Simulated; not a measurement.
# BeBr+ (singlet): correlated methods under varied settings

What do other methods and options give for BeBr+ (singlet) at this geometry, and how long do they take?

The runs use an electronic-structure code, Gaussian basis; the settings change from run to run.

7 further runs of the same task are left out: 3 for a known fault of the program, 1 that didn't finish, 3 set aside as unsound or not needed. Runs told in other sessions of the task aren't counted.

### 1 The geometry

The geometry is a PBE0/def2-TZVP stationary point (not a proven minimum). No spin-orbit coupling is included. The filled d shell of Br may be among the frozen orbitals whatever the setting's name suggests.

2 atoms, charge 1, spin multiplicity 1.

Atoms are counted from 1 here; the program's logs count them from 0.

Bond lengths: Br1–Be2 1.872 Å.

### 2 HF/cc-pVTZ-DK

File in.yaml:

```yaml
crystal:
  periodic: [false, false, false]
  atoms:
    - {symbol: Br, position_ang: [0.000000, 0.000000, 0.000000]}
    - {symbol: Be, position_ang: [0.000000, 0.000000, 1.872400]}
basis:
  gaussian: {orbitals: cc-pVTZ-DK}
total_charge: 1
magnetization: {spin_polarized: false}
hamiltonian: {xc: hf}
output: {orbitals: {seedname: orbitals}}
```

Launch:

```sh
> dft run in.yaml --threads 1 --pin off --events-out ev --progress --plain --max-ram 2393MiB
```

Log:

```text
Functional definition: HF
  name "HF"
  cite "Fock, Z. Phys. 61, 126 (1930) doi:10.1007/BF01340294"
  parent pbe
  exchange = exact_x
  correlation = 0
693 factors; their error is unknown
mean field evaluation 1: about -71258.1334 eV, gradient 2.7e1 eV
mean field evaluation 2: about -71259.8061 eV, gradient 1.7e1 eV
mean field evaluation 4: about -71260.2656 eV, gradient 5.5e-1 eV
mean field evaluation 8: about -71261.4378 eV, gradient 9.7e-1 eV
mean field -71261.43832487 eV, -2618.8095557012 hartree, gradient 3.0e-5 eV, S^2 0.000000; 0 other end points of the search recorded, 0 dependent functions left out
reference -71261.43832487 eV, -2618.8095557012 hartree; 19, 19 occupied and 54, 54 virtual orbitals, 693 factors
Total energy: -71261.43832487 eV, -2618.8095557012 hartree
Relativity: scalar
```

Run time: 0.45 s. Hardware: 1 thread of Arm Neoverse V1, shared host.

### 3 CCSDT(Q)/B/STO-3G

File in.yaml:

```yaml
crystal:
  periodic: [false, false, false]
  atoms:
    - {symbol: Br, position_ang: [0.000000, 0.000000, 0.000000]}
    - {symbol: Be, position_ang: [0.000000, 0.000000, 1.872400]}
basis:
  gaussian: {orbitals: STO-3G}
total_charge: 1
magnetization: {spin_polarized: false}
hamiltonian: {xc: {name: PBE}}
correlation: {method: ccsdt_q_b, electrons: outside_noble_gas}
output: {forces: true}
```

The command is unchanged.

Log:

```text
Functional definition: PBE
  name "PBE"
  cite "Perdew, Burke & Ernzerhof, Phys. Rev. Lett. 77, 3865 (1996) doi:10.1103/PhysRevLett.77.3865"
  parent pbe
  parameter kappa = 0.804
  parameter beta = 0.06672455060314922
  exchange = pbe_x(kappa = kappa, mu = beta*pi^2/3)
  correlation = pbe_c(beta = beta)
283 factors; integrals over basis functions are off by at most 8.9e-8 eV
mean field evaluation 1: about -69653.6936 eV, gradient 2.0e1 eV
mean field evaluation 2: about -69653.6884 eV, gradient 2.0e1 eV
mean field evaluation 4: about -69655.4214 eV, gradient 1.7e1 eV
mean field evaluation 8: about -69656.5912 eV, gradient 6.5e-2 eV
mean field evaluation 16: about -69640.3266 eV, gradient 1.5e1 eV
mean field -69656.59119361 eV, -2559.8325114320 hartree, gradient 4.1e-7 eV, S^2 0.000000; 0 other end points of the search recorded, 0 dependent functions left out
15 core orbitals not correlated: weight in the atoms' cores, before any rotation towards them, 0.999 or more for the frozen orbitals, at most 0.000 for the correlated occupied ones
reference -69630.39630188 eV, -2558.8698669164 hartree; 4, 4 occupied and 4, 4 virtual orbitals, 283 factors
second order -1.20717180 eV of doubles, -0.19983509 eV of singles
cycle   1  -1.09958653 eV  change    2.7e-1 eV  update   1.3e-1
cycle   2  -1.34507164 eV  change   -2.5e-1 eV  update   7.0e-2
cycle   3  -1.40750266 eV  change   -6.2e-2 eV  update   1.9e-2
cycle   4  -1.41657814 eV  change   -9.1e-3 eV  update   6.7e-3
cycle   5  -1.41400902 eV  change    2.6e-3 eV  update   2.4e-3
cycle   6  -1.41336657 eV  change    6.4e-4 eV  update   6.6e-4
cycle   7  -1.41334920 eV  change    1.7e-5 eV  update   2.2e-4
cycle   8  -1.41341385 eV  change   -6.5e-5 eV  update   1.0e-4
cycle   9  -1.41335256 eV  change    6.1e-5 eV  update   5.0e-5
cycle  10  -1.41335081 eV  change    1.7e-6 eV  update   1.8e-5
cycle  11  -1.41336173 eV  change   -1.1e-5 eV  update   7.8e-6
cycle  12  -1.41336466 eV  change   -2.9e-6 eV  update   3.1e-6
cycle  13  -1.41336208 eV  change    2.6e-6 eV  update   8.9e-7
cycle  14  -1.41336152 eV  change    5.6e-7 eV  update   3.5e-7
perturbative correction 0.00173296 eV, 0.0000636851 hartree
the calculation of the forces begins
mean field evaluation 32: about -69630.3963 eV, gradient 1.3e1 eV
Total energy: -69631.80793044 eV, -2558.9217433091 hartree
Atom 0 at     0.000000     0.000000     0.000000 Å, force    -0.000000     0.000000     0.463184 eV/Å
Atom 1 at     0.000000     0.000000     1.872400 Å, force     0.000000     0.000000    -0.463184 eV/Å
Dipole moment:     0.000000    -0.000000     1.516031 e Å
```

Run time: 1.4 s. Hardware: 1 thread of Arm Neoverse V1, shared host.

From the report: correlation -1.4116 eV; T1 0.007; largest double amplitude 0.07. The orbitals are Kohn-Sham ones, so correlation energy and T1 don't compare with those on Hartree-Fock orbitals.

### 4 BCCD(T) on RHF/6-31G

File in.yaml:

```yaml
crystal:
  periodic: [false, false, false]
  atoms:
    - {symbol: Br, position_ang: [0.000000, 0.000000, 0.000000]}
    - {symbol: Be, position_ang: [0.000000, 0.000000, 1.872400]}
basis:
  gaussian: {orbitals: 6-31G}
total_charge: 1
magnetization: {spin_polarized: false}
correlation: {method: bccd_t, electrons: outside_noble_gas}
scf: {lower_state_search: off}
```

The command is unchanged.

Log:

```text
Functional definition: HF
  name "HF"
  cite "Fock, Z. Phys. 61, 126 (1930) doi:10.1007/BF01340294"
  parent pbe
  exchange = exact_x
  correlation = 0
these checks for a lower state are left out or cut short: stability, starts, cluster_reference, orbital_swaps, neighbouring_geometries, increment
384 factors; integrals over basis functions are off by at most 4.5e-4 eV
mean field evaluation 1: about -70376.7305 eV, gradient 2.6e1 eV
mean field evaluation 2: about -70376.7900 eV, gradient 2.6e1 eV
mean field evaluation 4: about -70379.2511 eV, gradient 1.5e0 eV
mean field evaluation 8: about -70379.2811 eV, gradient 3.8e-2 eV
mean field -70379.28109875 eV, -2586.3908755890 hartree, gradient 1.2e-6 eV, S^2 0.000000; 0 other end points of the search recorded, 0 dependent functions left out
15 core orbitals not correlated: weight in the atoms' cores, before any rotation towards them, 1.000 or more for the frozen orbitals, at most 0.000 for the correlated occupied ones
reference -70379.28109875 eV, -2586.3908755890 hartree; 4, 4 occupied and 19, 19 virtual orbitals, 384 factors
second order -1.58839367 eV of doubles, -0.00000000 eV of singles
cycle   1  -1.67360478 eV  change   -8.5e-2 eV  update   7.8e-2
cycle   2  -1.76202276 eV  change   -8.8e-2 eV  update   2.2e-2
cycle   3  -1.77125239 eV  change   -9.2e-3 eV  update   1.4e-2
cycle   4  -1.76809557 eV  change    3.2e-3 eV  update   2.2e-3
cycle   5  -1.76738403 eV  change    7.1e-4 eV  update   6.6e-4
cycle   6  -1.76744404 eV  change   -6.0e-5 eV  update   1.7e-4
cycle   7  -1.76737650 eV  change    6.8e-5 eV  update   3.1e-5
cycle   8  -1.76737232 eV  change    4.2e-6 eV  update   7.0e-6
perturbative correction -0.11536008 eV, -0.0042394047 hartree
Total energy: -70381.16383115 eV, -2586.4600647285 hartree
Checks for a lower state left out: stability, starts, cluster_reference, orbital_swaps, neighbouring_geometries, increment
```

It took 0.45 s on 1 thread of Arm Neoverse V1, shared host.

From the report: correlation -1.8827 eV; largest double amplitude 0.04.

### 5 CASCI(4,2)/6-31G

File in.yaml:

```yaml
crystal:
  periodic: [false, false, false]
  atoms:
    - {symbol: Br, position_ang: [0.000000, 0.000000, 0.000000]}
    - {symbol: Be, position_ang: [0.000000, 0.000000, 1.872400]}
basis:
  gaussian: {orbitals: 6-31G, point_charges: [{charge: 0.50, position_ang: [4.021, 0.295, 0.830]}]}
total_charge: 1
correlation: {active_space: {window: {electrons: 4, orbitals: 2}, fixed_orbitals: true}}
```

The command is unchanged.

Log:

```text
Functional definition: HF
  name "HF"
  cite "Fock, Z. Phys. 61, 126 (1930) doi:10.1007/BF01340294"
  parent pbe
  exchange = exact_x
  correlation = 0
384 factors; integrals over basis functions are off by at most 4.5e-4 eV
mean field evaluation 1: about -70375.0750 eV, gradient 2.6e1 eV
mean field evaluation 2: about -70375.1349 eV, gradient 2.6e1 eV
mean field evaluation 4: about -70377.5985 eV, gradient 1.5e0 eV
mean field evaluation 8: about -70377.6283 eV, gradient 3.8e-2 eV
mean field -70377.62836237 eV, -2586.3301386474 hartree, gradient 3.2e-6 eV, S^2 0.000000; 0 other end points of the search recorded, 0 dependent functions left out
reference -70377.62836237 eV, -2586.3301386474 hartree; 19, 19 occupied and 19, 19 virtual orbitals, 384 factors
state -70377.62836237 eV, -2586.3301386474 hartree
Total energy: -70377.62836237 eV, -2586.3301386474 hartree
```

It took 0.33 s on 1 thread of Arm Neoverse V1, shared host.

From the report: 1 determinant; active occupations 2.00, 2.00. With so small a space the active step adds no correlation: the energy is the mean field's.

### 6 BCCD on RHF/6-31G

File in.yaml:

```yaml
crystal:
  periodic: [false, false, false]
  atoms:
    - {symbol: Br, position_ang: [0.000000, 0.000000, 0.000000]}
    - {symbol: Be, position_ang: [0.000000, 0.000000, 1.872400]}
basis:
  gaussian: {orbitals: 6-31G}
total_charge: 1
magnetization: {spin_polarized: false}
correlation: {method: bccd, electrons: all}
output: {forces: true}
```

The command is unchanged.

Log:

```text
Functional definition: HF
  name "HF"
  cite "Fock, Z. Phys. 61, 126 (1930) doi:10.1007/BF01340294"
  parent pbe
  exchange = exact_x
  correlation = 0
384 factors; integrals over basis functions are off by at most 4.5e-4 eV
mean field evaluation 1: about -70376.7305 eV, gradient 2.6e1 eV
mean field evaluation 2: about -70376.7900 eV, gradient 2.6e1 eV
mean field evaluation 4: about -70379.2511 eV, gradient 1.5e0 eV
mean field evaluation 8: about -70379.2811 eV, gradient 3.8e-2 eV
mean field evaluation 16: about -70379.1006 eV, gradient 1.4e0 eV
mean field -70379.28109875 eV, -2586.3908755890 hartree, gradient 1.2e-6 eV, S^2 0.000000; 0 other end points of the search recorded, 0 dependent functions left out
reference -70379.28109875 eV, -2586.3908755890 hartree; 19, 19 occupied and 19, 19 virtual orbitals, 384 factors
second order -6.69852799 eV of doubles, -0.00000000 eV of singles
cycle   1  -6.26376495 eV  change    4.3e-1 eV  update   8.6e-2
cycle   2  -6.44850810 eV  change   -1.8e-1 eV  update   2.5e-2
cycle   3  -6.46888113 eV  change   -2.0e-2 eV  update   1.6e-2
cycle   4  -6.44859481 eV  change    2.0e-2 eV  update   2.3e-3
cycle   5  -6.45003814 eV  change   -1.4e-3 eV  update   8.4e-4
cycle   6  -6.45152284 eV  change   -1.5e-3 eV  update   1.9e-4
cycle   7  -6.45120943 eV  change    3.1e-4 eV  update   5.1e-5
cycle   8  -6.45121281 eV  change   -3.4e-6 eV  update   8.9e-6
cycle   9  -6.45121190 eV  change    9.1e-7 eV  update   2.8e-6
the calculation of the forces begins
Total energy: -70385.73231065 eV, -2586.6279532535 hartree
Atom 0 at     0.000000     0.000000     0.000000 Å, force    -0.000000     0.000000    -0.751333 eV/Å
Atom 1 at     0.000000     0.000000     1.872400 Å, force    -0.000000    -0.000000     0.751333 eV/Å
Dipole moment:    -0.000000    -0.000000     1.838615 e Å
```

Wall time 2.6 s (1 thread of Arm Neoverse V1, shared host).

From the report: correlation -6.4512 eV; largest double amplitude 0.04.

### 7 CCSDT(Q) on UHF/STO-3G

File in.yaml:

```yaml
crystal:
  periodic: [false, false, false]
  atoms:
    - {symbol: Br, position_ang: [0.000000, 0.000000, 0.000000]}
    - {symbol: Be, position_ang: [0.000000, 0.000000, 1.872400]}
basis:
  gaussian: {orbitals: STO-3G}
total_charge: 1
magnetization: {spin_polarized: true, initial_magnetization: 0}
hamiltonian: {pseudopotentials: {relativity: scalar}}
correlation: {method: ccsdt_q, electrons: valence, diis_vectors: 2}
scf: {omitted_lower_state_checks: [cluster_reference]}
```

Launched as before.

Log:

```text
Functional definition: HF
  name "HF"
  cite "Fock, Z. Phys. 61, 126 (1930) doi:10.1007/BF01340294"
  parent pbe
  exchange = exact_x
  correlation = 0
these checks for a lower state are left out or cut short: cluster_reference
283 factors; integrals over basis functions are off by at most 8.9e-8 eV
mean field evaluation 1: about -70292.4493 eV, gradient 1.3e1 eV
mean field evaluation 2: about -70292.4519 eV, gradient 1.3e1 eV
mean field evaluation 4: about -70294.9051 eV, gradient 9.1e-1 eV
mean field evaluation 8: about -70294.9329 eV, gradient 5.4e-3 eV
mean field evaluation 16: about -70292.9511 eV, gradient 9.0e-1 eV
mean field -70294.93293930 eV, -2583.2911379023 hartree, gradient 4.5e-6 eV, S^2 0.000000; 3 other end points of the search recorded, 0 dependent functions left out
9 core orbitals not correlated: weight in the atoms' cores, before any rotation towards them, 1.000 or more for the frozen orbitals, at most 0.000 for the correlated occupied ones
reference -70294.93293930 eV, -2583.2911379023 hartree; 10, 10 occupied and 4, 4 virtual orbitals, 283 factors
second order -0.96720858 eV of doubles, -0.00000000 eV of singles
cycle   1  -0.97086012 eV  change   -3.7e-3 eV  update   1.0e-1
cycle   2  -1.13995285 eV  change   -1.7e-1 eV  update   5.3e-2
cycle   3  -1.23479458 eV  change   -9.5e-2 eV  update   2.4e-2
cycle   4  -1.23493256 eV  change   -1.4e-4 eV  update   6.8e-3
cycle   5  -1.24043774 eV  change   -5.5e-3 eV  update   4.5e-3
cycle   6  -1.23825854 eV  change    2.2e-3 eV  update   1.1e-3
cycle   7  -1.23898170 eV  change   -7.2e-4 eV  update   5.4e-4
cycle   8  -1.23875215 eV  change    2.3e-4 eV  update   3.0e-4
cycle   9  -1.23876567 eV  change   -1.4e-5 eV  update   1.2e-4
cycle  10  -1.23882201 eV  change   -5.6e-5 eV  update   9.6e-5
cycle  11  -1.23881543 eV  change    6.6e-6 eV  update   3.7e-5
cycle  12  -1.23883837 eV  change   -2.3e-5 eV  update   2.0e-5
cycle  13  -1.23883492 eV  change    3.5e-6 eV  update   1.1e-5
cycle  14  -1.23883263 eV  change    2.3e-6 eV  update   5.2e-6
cycle  15  -1.23883249 eV  change    1.5e-7 eV  update   3.9e-6
cycle  16  -1.23882932 eV  change    3.2e-6 eV  update   1.4e-6
cycle  17  -1.23883000 eV  change   -6.8e-7 eV  update   8.4e-7
perturbative correction 0.00445484 eV, 0.0001637124 hartree
Total energy: -70296.16731445 eV, -2583.3365003526 hartree
Relativity: scalar
Checks for a lower state left out: cluster_reference
```

It took 4.9 s on 1 thread of Arm Neoverse V1, shared host; peak memory 0.27 GiB.

From the report: ⟨S²⟩ of the determinant 0.000 (pure singlet: 0.00); correlation -1.2344 eV; T1 0.018; largest double amplitude 0.08.

(Part 1 of 2 ends here.)
